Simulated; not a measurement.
# AsH3 (singlet): inputs that go wrong at distance As1–H4 = 1.522 Å

3 inputs are run for AsH3 (singlet) as typed; the log has to tell whether the result can be used and what must change.

Method: the settings change from run to run; program: unnamed code, Gaussian basis.

20 further runs of the same task are left out: 15 that didn't finish, 5 set aside as unsound or not needed.

**1. The system**

The geometry derives from a PBE0/def2-TZVP stationary point (not a proven minimum). One bond is set to the value named and the two fragments are kept rigid. No spin-orbit coupling is included. 

4 atoms, charge 0, spin multiplicity 1.

Atoms are counted from 1 here; the program's logs count them from 0.

Bond lengths: As1–H2 1.522 Å, As1–H3 1.522 Å, As1–H4 1.522 Å. Angles: H2–As1–H3 92.0°, H2–As1–H4 92.0°, H3–As1–H4 92.0°.

**2. Try 1**

in.yaml

```yaml
crystal:
  periodic: [false, false, false]
  atoms:
    - {symbol: As, position_ang: [0.000180, 0.000018, -0.032875]}
    - {symbol: H, position_ang: [1.259297, 0.013995, 0.821503]}
    - {symbol: H, position_ang: [-0.648855, 1.086822, 0.811601]}
    - {symbol: H, position_ang: [-0.623856, -1.102121, 0.810570]}
basis:
  gaussian: {orbitals: cc-pVDZ}
magnetization: {spin_polarized: false}
correlation: {method: dmrg, electrons: all}
```

On the command line:

```
> dft run in.yaml --threads 1 --pin off --events-out ev --progress --plain --max-ram 2393MiB
```

The log of the run:

```text
Error: YAML parse error: error: line 11 column 23: unknown variant `dmrg`, expected one of mp2, rpa, ccsd, ccsd_t, bccd, bccd_t, ccsdt, ccsdt_q, ccsdt_q_b, ccsdtq, fci, sc_nevpt2, fic_nevpt4_sd, fic_mrcisd_q, fic_mrcisd_q_relaxed
  --> <input>:11:23
   |
 9 |   gaussian: {orbitals: cc-pVDZ}
10 | magnetization: {spin_polarized: false}
11 | correlation: {method: dmrg, electrons: all}
   |                       ^ unknown variant `dmrg`, expected one of mp2, rpa, ccsd, ccsd_t, bccd, bccd_t, ccsdt, ccsdt_q, ccsdt_q_b, ccsdtq, fci, sc_nevpt2, fic_nevpt4_sd, fic_mrcisd_q, fic_mrcisd_q_relaxed
```

Wall time 0.03 s (1 thread of Arm Neoverse V2, shared host).

What is wrong: The run was refused. The method's name isn't one that the program knows. Fix: name one from the list in the message.

**3. Try 2**

in.yaml

```yaml
crystal:
  periodic: [false, false, false]
  atoms:
    - {symbol: As, position_ang: [0.000180, 0.000018, -0.032875]}
    - {symbol: H, position_ang: [1.259297, 0.013995, 0.821503]}
    - {symbol: H, position_ang: [-0.648855, 1.086822, 0.811601]}
    - {symbol: H, position_ang: [-0.623856, -1.102121, 0.810570]}
basis:
  gaussian: {orbitals: 6-31G}
magnetization: {spin_polarized: false}
correlation: {method: caspt2, electrons: outside_noble_gas}
scf: {lower_state_search: full}
```

Same command.

The log of the run:

```text
Error: YAML parse error: error: line 11 column 23: unknown variant `caspt2`, expected one of mp2, rpa, ccsd, ccsd_t, bccd, bccd_t, ccsdt, ccsdt_q, ccsdt_q_b, ccsdtq, fci, sc_nevpt2, fic_nevpt4_sd, fic_mrcisd_q, fic_mrcisd_q_relaxed
  --> <input>:11:23
   |
 9 |   gaussian: {orbitals: 6-31G}
10 | magnetization: {spin_polarized: false}
11 | correlation: {method: caspt2, electrons: outside_noble_gas}
   |                       ^ unknown variant `caspt2`, expected one of mp2, rpa, ccsd, ccsd_t, bccd, bccd_t, ccsdt, ccsdt_q, ccsdt_q_b, ccsdtq, fci, sc_nevpt2, fic_nevpt4_sd, fic_mrcisd_q, fic_mrcisd_q_relaxed
12 | scf: {lower_state_search: full}
   |
```

It took 0.03 s on 1 thread of Arm Neoverse V2, shared host.

**Diagnosis.** The run was refused. The method's name isn't one that the program knows. Cure: name one from the list in the message.

**4. Try 3**

in.yaml

```yaml
crystal:
  periodic: [false, false, false]
  atoms:
    - {symbol: As, position_ang: [0.000180, 0.000018, -0.032875]}
    - {symbol: H, position_ang: [1.259297, 0.013995, 0.821503]}
    - {symbol: H, position_ang: [-0.648855, 1.086822, 0.811601]}
    - {symbol: H, position_ang: [-0.623856, -1.102121, 0.810570]}
basis:
  gaussian: {orbitals: 6-31G}
correlation: {method: fic_mrcisd_q, electrons: outside_noble_gas, active_space: {window: {electrons: 2, orbitals: 200}}}
```

Launched as before.

The log of the run:

```text
Functional definition: HF
  name "HF"
  cite "Fock, Z. Phys. 61, 126 (1930) doi:10.1007/BF01340294"
  parent pbe
  exchange = exact_x
  correlation = 0
346 factors; integrals over basis functions are off by at most 3.3e-4 eV
mean field evaluation 1: about -60832.2028 eV, gradient 8.2e0 eV
mean field evaluation 2: about -60832.2411 eV, gradient 8.3e0 eV
mean field evaluation 4: about -60832.5959 eV, gradient 4.1e-1 eV
mean field evaluation 8: about -60832.5969 eV, gradient 4.4e-4 eV
mean field -60832.59692094 eV, -2235.5567030293 hartree, gradient 2.4e-6 eV, S^2 0.000000; 0 other end points of the search recorded, 0 dependent functions left out
reference -60832.59692094 eV, -2235.5567030293 hartree; 18, 18 occupied and 17, 17 virtual orbitals, 346 factors
Error: 2 electrons in 200 orbitals form no window around the highest filled level of the reference
```

It took 0.24 s on 1 thread of Arm Neoverse V2, shared host.

What is wrong: The run stopped with an error. The active window can't be built from these electrons and orbitals. Fix: choose counts that fit the spin, the electrons and the basis.

**5. Summary**

| try | level | ended | cause | time |
| --- | --- | --- | --- | --- |
| 1 | 'dmrg'/cc-pVDZ | refused | the method's name isn't one that the program knows | 0.03 s |
| 2 | 'caspt2'/6-31G | refused | the method's name isn't one that the program knows | 0.03 s |
| 3 | MRCISD+Q(2,200)/6-31G | stopped by an error | the active window can't be built from these electrons and orbitals | 0.24 s |

2 refused, 1 stopped by an error.
